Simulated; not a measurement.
# ZnS: response to strain

ZnS is deformed so: equal xx and yy strain of +2 %. What stress and forces result, by LAPW, PAW and all-electron datasets made for the crystal?

Method: DFT PBEsol, scalar-relativistic.

### Step 1. The system as given

Symmetry: F-43m, No. 216, cubic system. The conventional cell has a = 5.409 Å, b = 5.409 Å, c = 5.409 Å, α = 90.00°, β = 90.00°, γ = 90.00°. Zn (site symmetry -43m) is surrounded by 4 S at 2.34 Å. S (site symmetry -43m) has 4 Zn at 2.34 Å as nearest neighbours.

As a file:

```cif
data_structure
_symmetry_space_group_name_H-M 'P 1'
_symmetry_Int_Tables_number 1
_cell_length_a 3.8250
_cell_length_b 3.8250
_cell_length_c 3.8250
_cell_angle_alpha 60.000
_cell_angle_beta 60.000
_cell_angle_gamma 60.000
_cell_volume 39.57
loop_
_atom_site_label
_atom_site_type_symbol
_atom_site_fract_x
_atom_site_fract_y
_atom_site_fract_z
_atom_site_occupancy
Zn1 Zn 0.00000 0.00000 0.00000 1
S1 S 0.75000 0.75000 0.75000 1
```

Atoms are numbered in the order of the input: Zn1, S2.

### Step 2. After the deformation

Space group F-43m before, I-4m2 after.

### Step 3. LAPW, all electrons

The input, input.yaml:

```yaml
crystal:
  lattice:
    - [0.0, 2.758743, 2.70465]
    - [2.758743, 0.0, 2.70465]
    - [2.758743, 2.758743, 0.0]
  atoms:
    - { symbol: Zn, position: [0.0, 0.0, 0.0] }
    - { symbol: S, position: [0.75, 0.75, 0.75] }
kpoints:
  mp_grid: { grid: [9, 9, 9] }
  band_path:
    path:
      - [0.0, 0.0, 0.0]
      - [0.0, 0.5, 0.5]
      - [0.25, 0.75, 0.5]
      - [0.0, 0.5, 0.0]
      - [0.0, 0.0, 0.0]
      - [0.5, 0.5, 0.0]
      - [0.38005, 0.61995, 0.0]
      - [-0.38005, 0.38005, 0.0]
      - [0.0, 0.0, 0.0]
    npoints: 5
scf:
  occupations: { method: fermi_dirac, width: 0.01 }
hamiltonian:
  xc: pbesol
  pseudopotentials: { kind: all_electron, lapw: { basis_error: 0.00025 } }
output:
  forces: true
  stress: true
  eigenvalues: true
```

Run with:

```bash
$ dft run input.yaml --threads 1 --pin off --max-ram 3072MiB --backend cpu --events-out ev --progress --plain --runs-dir out
```

Output (excerpt; [...] marks lines left out):

```text
LAPW: plane waves up to 9.148 Å⁻¹, error target 2.5e-4 eV per atom; small_component_spin mean_spin; S in spheres of 1.061 Å, 14 of its electrons in bands, Dirac shells []; Zn in spheres of 1.313 Å, 20 of its electrons in bands, Dirac shells []
[...]
Pseudopotentials: kind: all_electron
Pseudopotential: Zn, LAPW, valence charge 20, Koelling and Harmon's equation, gaussian nucleus
Pseudopotential: S, LAPW, valence charge 14, Koelling and Harmon's equation, gaussian nucleus
Functional definition: PBEsol
[...]
Crystal: 2 atoms, lattice volume = 41.168 Å³
Basis set: ecut = 318.82375919293725 eV, 535 PW (Γ), exchange–correlation at level 2
Bands: 21, of which v1, the nominal top of the filled ones, is band 17 counted from 1 (16 counted from 0)
Symmetry: 8 space group operations
Space group: I-4m2 (ITA 119), of the structure as read, at distance tolerance 3.5e-5 Å
k-points: 75 of 729 (time reversal used)
[...]
SCF iter   1: F=—  HF=-59682.443059 eV  |F-HF|=—  |Δ(HF+E_count)|=         —  Δρ=3.73e-2  dr2=9.46e-1  ethr=2.78e-3  ⟨swp⟩=2.0  Hψ=10704  notcnv=0
[...]
the basis was enlarged: its passes take 1.7 MiB over the memory plan, 1 of 1 planned eigensolver slots
[...]
SCF iter   7: F=-59682.028287 eV  HF=-59682.028287 eV  |F-HF|=8.32e-9  |Δ(HF+E_count)|=   1.06e-6  Δρ=3.96e-6  dr2=4.92e-9  ethr=2.15e-9  ⟨swp⟩=3.0  Hψ=4600  notcnv=0
[...]
NSCF: frozen V_eff on 41 k-points
SCF converged after 7 iterations
Free energy (F): -59682.028287 eV
[...]
E sigma→0 (E₀):  -59682.028287 eV
Fermi energy:    7.530235 eV
[...]
--- Forces (eV/Å), atoms counted from 1 ---
  atom   1  Zn    -0.00000000    -0.00000000    -0.00000000
  atom   2  S      0.00000000     0.00000000     0.00000000
[...]
--- Stress (GPa, compression-positive) ---
       -4.957070      -0.000000      -0.000000
       -0.000000      -4.957070      -0.000000
       -0.000000      -0.000000      -4.110536
  P = ⅓ Tr σ = -4.6749 GPa (-46.749 kbar)
--- Band table (eV; the first three rows and the last of 75) ---
  k-point 0: bands = ["-197.6137", "-142.6704", "-142.6704", "-142.6670", "-117.8429", "-72.1774", "-72.1717", "-72.1717", "-6.2502", "0.3948", "0.3948", "0.4051", "0.8444", "0.8499", "6.5885", "6.5885", "6.6539", "8.4065", "12.9179", "12.9179", "12.9179"]
[...]
```

Run time: 17 s. Hardware: 1 thread of Intel Xeon 6975P-C (Granite Rapids), shared host; peak memory 0.42 GiB.

Result: pressure -4.67 GPa; gap 1.75 eV, direct at Γ.

### Step 4. PAW on the default files

The input, input.yaml:

```yaml
crystal:
  lattice:
    - [0.0, 2.758743, 2.70465]
    - [2.758743, 0.0, 2.70465]
    - [2.758743, 2.758743, 0.0]
  atoms:
    - { symbol: Zn, position: [0.0, 0.0, 0.0] }
    - { symbol: S, position: [0.75, 0.75, 0.75] }
kpoints:
  mp_grid: { grid: [9, 9, 9] }
scf:
  occupations: { method: fermi_dirac, width: 0.01 }
hamiltonian:
  xc: pbesol
  pseudopotentials: { kind: paw }
output:
  forces: true
  stress: true
  eigenvalues: true
  efg: { contact_densities: true }
```

Run with:

```bash
$ dft run input.yaml --threads 1 --pin off --max-ram 3072MiB --backend cpu --events-out ev --progress --plain --runs-dir out
```

Output (excerpt; [...] marks lines left out):

```text
[...]
Pseudopotentials: kind: paw
Pseudopotential: Zn, paw, valence charge 12, recommended cutoff 420 eV (normal)
Pseudopotential: S, paw, valence charge 6, recommended cutoff 420 eV (normal)
Functional definition: PBEsol
[...]
Crystal: 2 atoms, lattice volume = 41.168 Å³
Basis set: ecut = 420 eV, 845 PW (Γ), exchange–correlation on 54×54×54 points (8 copies of the dense FFT grid, shifted against one another)
Bands: 13, of which v1, the nominal top of the filled ones, is band 9 counted from 1 (8 counted from 0)
Symmetry: 8 space group operations
Space group: I-4m2 (ITA 119), of the structure as read, at distance tolerance 3.5e-5 Å
k-points: 75 of 729 (time reversal used)
[...]
SCF iter   1: F=—  HF=-4167.400796 eV  |F-HF|=—  |Δ(HF+E_count)|=         —  Δρ=5.35e-3  dr2=1.49e-2  ethr=1.77e-3  ⟨swp⟩=5.8  Hψ=5983  notcnv=0
[...]
Fermi energy:    6.064302 eV
[...]
--- Forces (eV/Å), atoms counted from 1 ---
  atom   1  Zn     0.00000000    -0.00000000     0.00000000
  atom   2  S     -0.00000000    -0.00000000    -0.00000000
[...]
--- Stress (GPa, compression-positive) ---
       -4.964098      -0.000000       0.000000
        0.000000      -4.964098      -0.000000
        0.000000      -0.000000      -4.117037
  P = ⅓ Tr σ = -4.6817 GPa (-46.817 kbar)
--- PAW observables at the nuclei: V_zz in 10²¹ V/m², potentials from the cell's mean, atoms counted from 1 ---
  atom   1  Zn V_zz =    +0.351005   η = 0.0000   by run symmetry: allowed
            electrostatic potential = -3940.904229 V   contact ρ = 166266.574694 e/Å³
  atom   2  S  V_zz =    -0.399562   η = 0.0000   by run symmetry: allowed
            electrostatic potential = -1632.202920 V   contact ρ = 19698.718818 e/Å³
--- Band table (eV; the first three rows and the last of 75) ---
  k-point 0: bands = ["-7.7170", "-1.0706", "-1.0706", "-1.0599", "-0.6201", "-0.6152", "5.1241", "5.1241", "5.1897", "6.9389", "11.4509", "11.4510", "11.4510"]
[...]
```

Wall time 3.5 s (1 thread of Intel Xeon 6975P-C (Granite Rapids), shared host); peak memory 0.44 GiB.

In short: pressure -4.68 GPa; gap on the k mesh 1.75 eV (an odd mesh misses the zone boundary); Vzz Zn1 0.35 (η = 0.00), S2 -0.40 (η = 0.00) (10²¹ V/m²).

### Step 5. Datasets made for this crystal

Changes to input.yaml since step 4:

```diff
@@ -14,3 +14,3 @@
   xc: pbesol
-  pseudopotentials: { kind: paw }
+  pseudopotentials: { kind: all_electron, datasets: crystal }
 output:
```

Run with:

```bash
$ dft run input.yaml --threads 1 --pin off --max-ram 3072MiB --backend cpu --events-out ev --progress --plain --runs-dir out
```

Output:

```text
hamiltonian.pseudopotentials.datasets: crystal makes datasets for this crystal and solves the spheres of its atoms anew in each pass: cutoff 280.0 eV, the density's 1120.0 eV; for an error of 0.50 meV an atom under PBE, 1.0 meV for the cell; an energy difference from a run of another recipe may be off by several times the error for the cell, under r2SCAN by more, where some 0.1 meV an atom stays at smaller errors; S in spheres of 1.080 Å, 6 of its electrons in bands; Zn in spheres of 1.286 Å, 12 of its electrons in bands, 8 on its site; only band paths and densities of states list, in semicore columns, the levels of the semicore shells that are solved separately: 3s of Zn, 3p of Zn
Engine: dft
Pseudopotentials: kind: all_electron
Pseudopotential: Zn, paw, valence charge 20, recommended cutoff 280 eV (normal), Koelling and Harmon's equation, gaussian nucleus
Pseudopotential: S, paw, valence charge 6, recommended cutoff 280 eV (normal), Koelling and Harmon's equation, gaussian nucleus
Functional definition: PBEsol
  exchange = pbesol_x
  correlation = pbesol_c
Crystal: 2 atoms, lattice volume = 41.168 Å³
Basis set: ecut = 280 eV, 443 PW (Γ), exchange–correlation on 48×48×48 points (8 copies of the dense FFT grid, shifted against one another)
Bands: 13, of which v1, the nominal top of the filled ones, is band 9 counted from 1 (8 counted from 0)
Symmetry: 8 space group operations
Space group: I-4m2 (ITA 119), of the structure as read, at distance tolerance 3.5e-5 Å
k-points: 75 of 729 (time reversal used)
Non-local potential: Zn, projectors of the file, l = 0: 1, l = 1: 1, l = 2: 2
Non-local potential: S, projectors of the file, l = 0: 1, l = 1: 1, l = 2: 2
PAW form: soft (Blöchl's): semilocal exchange-correlation on the pseudo side does not see the compensation charge
PAW one-centre angular grid: Zn, 590 points (default); XC on its mesh's 1901 points in the sphere
PAW one-centre angular grid: S, 110 points (default); XC on its mesh's 1909 points in the sphere
Initial density: superposition of atomic densities (neutral atoms: chi_scale 0, normalization atom)
Initial wavefunctions: pseudopotential atomic-orbital guess
Functional: x = pbesol(κ = 0.804, μ = 0.12345679012345678), c = pbesol(β = 0.046)
iter 1 solved again at ethr=6.59e-3 eV; its pass at ethr=1.00e-1 eV (dr2=1.19e0 eV) is discarded
SCF iter   1: F=—  HF=-59682.346206 eV  |F-HF|=—  |Δ(HF+E_count)|=         —  Δρ=4.09e-2  dr2=1.16e0  ethr=6.59e-3  ⟨swp⟩=2.1  Hψ=5438  notcnv=0
preconditioner: auto → none  [insulator: Δε(μ)=2.018 eV  Ē_g=11.284 eV  σ=0.010 eV  W_gap=1.00  n_scr=14 (ndim 8)  ℏωp=24.6 eV  f_vac=0.000  D(μ)=0.00/eV (n_scr^D=0)  ε∞_Penn≈5.7]
iter 2 solved again at ethr=5.10e-4 eV; its pass at ethr=6.45e-3 eV (dr2=9.19e-2 eV) is discarded
SCF iter   2: F=—  HF=-59682.075707 eV  |F-HF|=—  |Δ(HF+E_count)|=   2.70e-1  Δρ=1.77e-2  dr2=9.27e-2  ethr=5.10e-4  ⟨swp⟩=2.1  Hψ=4637  notcnv=0
SCF iter   3: F=—  HF=-59682.034695 eV  |F-HF|=—  |Δ(HF+E_count)|=   4.10e-2  Δρ=8.95e-3  dr2=2.73e-2  ethr=5.10e-4  ⟨swp⟩=3.0  Hψ=2850  notcnv=0
SCF iter   4: F=—  HF=-59682.030979 eV  |F-HF|=—  |Δ(HF+E_count)|=   3.72e-3  Δρ=4.17e-3  dr2=7.30e-3  ethr=1.52e-4  ⟨swp⟩=3.0  Hψ=3010  notcnv=0
SCF iter   5: F=—  HF=-59682.027586 eV  |F-HF|=—  |Δ(HF+E_count)|=   3.39e-3  Δρ=1.12e-3  dr2=4.77e-4  ethr=4.06e-5  ⟨swp⟩=2.6  Hψ=2015  notcnv=0  defer=1
SCF iter   6: F=—  HF=-59682.028466 eV  |F-HF|=—  |Δ(HF+E_count)|=   8.80e-4  Δρ=2.15e-4  dr2=1.10e-5  ethr=2.65e-6  ⟨swp⟩=3.2  Hψ=3109  notcnv=0  defer=2
SCF iter   7: F=—  HF=-59682.028467 eV  |F-HF|=—  |Δ(HF+E_count)|=   5.91e-7  Δρ=4.69e-5  dr2=5.20e-7  ethr=6.11e-8  ⟨swp⟩=3.0  Hψ=2121  notcnv=0
SCF iter   8: F=-59682.028467 eV  HF=-59682.028467 eV  |F-HF|=4.54e-9  |Δ(HF+E_count)|=   2.30e-8  Δρ=7.34e-6  dr2=1.14e-8  ethr=2.89e-9  ⟨swp⟩=3.0  Hψ=2074  notcnv=0
SCF 1 converged in 8 iterations: F = -59682.028465 eV  dr2 = 1.14e-8
  Residual-converged pass: ⟨swp⟩=3.9  Hψ=2486  notcnv=0  max |occ|·‖R‖ = 5.2e-6 eV (tolerance 5.3e-6 eV)  dr2=1.16e-8  dr2_onsite=5.31e-8  max |Δocc| = 0.0e0
SCF converged after 8 iterations
Free energy (F): -59682.028465 eV
Harris-Foulkes:  -59682.028465 eV  (|F-HF|=4.54e-9)
Internal energy: -59682.028465 eV  (E = F + TS)
E sigma→0 (E₀):  -59682.028465 eV
Past the cutoff: the bands carry plane waves up to 1.75 times it, of which those up to 1.5 times it add -0.000206 eV an atom, each by itself; the spheres take 0.000261 eV an atom off the energy for waves past 1.75 times it
By the cutoff:   a pressure is off by up to 0.007 GPa (1.2 times the spheres' own share and the shells' term, over an atom's volume, and 0.004 GPa: a bound that held against runs at twice the plane waves)
Past the cutoffs: a stress includes 0.0016 GPa for waves and charges beyond them, in addition to the slope of what the spheres take
In the spheres:  the bands' charges fall short by 3.6e-6 e at most (sound up to 1e-3), those of shells solved beside the bands by 1.8e-8 e (sound up to 5e-4)
Fermi energy:    7.530221 eV
--- Per-component energies (eV) ---
  The terms above E_closure are by the made datasets' own strengths, without shells solved beside the bands.
--- Forces (eV/Å), atoms counted from 1 ---
  atom   1  Zn     0.00000000     0.00000000     0.00000000
  atom   2  S     -0.00000000    -0.00000000     0.00000000
  max |Σ_I F_I| component: 7.63e-17 eV/Å
--- Stress (GPa, compression-positive) ---
       -4.958013      -0.000000       0.000000
       -0.000000      -4.958013      -0.000000
        0.000000      -0.000000      -4.111280
  P = ⅓ Tr σ = -4.6758 GPa (-46.758 kbar)
  It holds what live shells' own plane waves past their cutoff add
--- PAW observables at the nuclei: V_zz in 10²¹ V/m², potentials from the cell's mean, atoms counted from 1 ---
  atom   1  Zn V_zz =    +0.356532   η = 0.0000   by run symmetry: allowed
            electrostatic potential = -3939.218908 V   contact ρ = 166336.460719 e/Å³
  atom   2  S  V_zz =    -0.397591   η = 0.0000   by run symmetry: allowed
            electrostatic potential = -1630.749191 V   contact ρ = 19716.661962 e/Å³
--- Band table (eV; the first three rows and the last of 75) ---
  k-point 0: bands = ["-6.2502", "0.3947", "0.3947", "0.4050", "0.8444", "0.8498", "6.5885", "6.5885", "6.6539", "8.4065", "12.9178"]
  k-point 1: bands = ["-6.1627", "0.3989", "0.4098", "0.4186", "0.8435", "0.8481", "5.6704", "6.4732", "6.5257", "9.1406", "12.7872"]
  k-point 2: bands = ["-5.9271", "0.4307", "0.4450", "0.4556", "0.8460", "0.8477", "4.1966", "6.2056", "6.2762", "9.7945", "13.0778"]
  k-point 74: bands = ["-5.0726", "0.4253", "0.6938", "0.7071", "0.9080", "1.1035", "2.2432", "4.1685", "4.5325", "10.1248", "10.8388"]
```

Wall time 8.6 s (1 thread of Intel Xeon 6975P-C (Granite Rapids), shared host); peak memory 0.62 GiB.

In short: pressure -4.68 GPa; gap on the k mesh 1.75 eV (an odd mesh misses the zone boundary); Vzz Zn1 0.36 (η = 0.00), S2 -0.40 (η = 0.00) (10²¹ V/m²).

### Step 6. Stress and forces compared

Stress (GPa, compression positive):

```tsv
method	xx	yy	zz	yz	xz	xy
LAPW	-4.96	-4.96	-4.11	0.00	0.00	0.00
PAW	-4.96	-4.96	-4.12	0.00	0.00	0.00
crystal datasets	-4.96	-4.96	-4.11	0.00	0.00	0.00
```

| method | pressure (GPa) | gap on the k mesh (eV) | Vzz Zn1 (10²¹ V/m²) | Vzz S2 (10²¹ V/m²) | SCF cycles, all passes |
| --- | --- | --- | --- | --- | --- |
| LAPW | -4.67 | 1.75 | – | – | 7 |
| PAW | -4.68 | 1.75 | 0.35 | -0.40 | 7 |
| crystal datasets | -4.68 | 1.75 | 0.36 | -0.40 | 8 |

### Step 7. Summary of results

```
                                 quantity                                              value
                                 pressure  LAPW -4.67, PAW -4.68, crystal datasets -4.68 GPa
largest shear or deviatoric stress (LAPW)                                           0.56 GPa
```

The largest part of the stress beyond the pressure is 0.56 GPa in size, in the zz component; the atoms are carried along and not relaxed. No run of the undeformed cell stands beside it, so the pressure holds what the given cell had before the change. PAW: stress within 0.01 GPa of LAPW. Crystal datasets: stress within 0.01 GPa of LAPW.
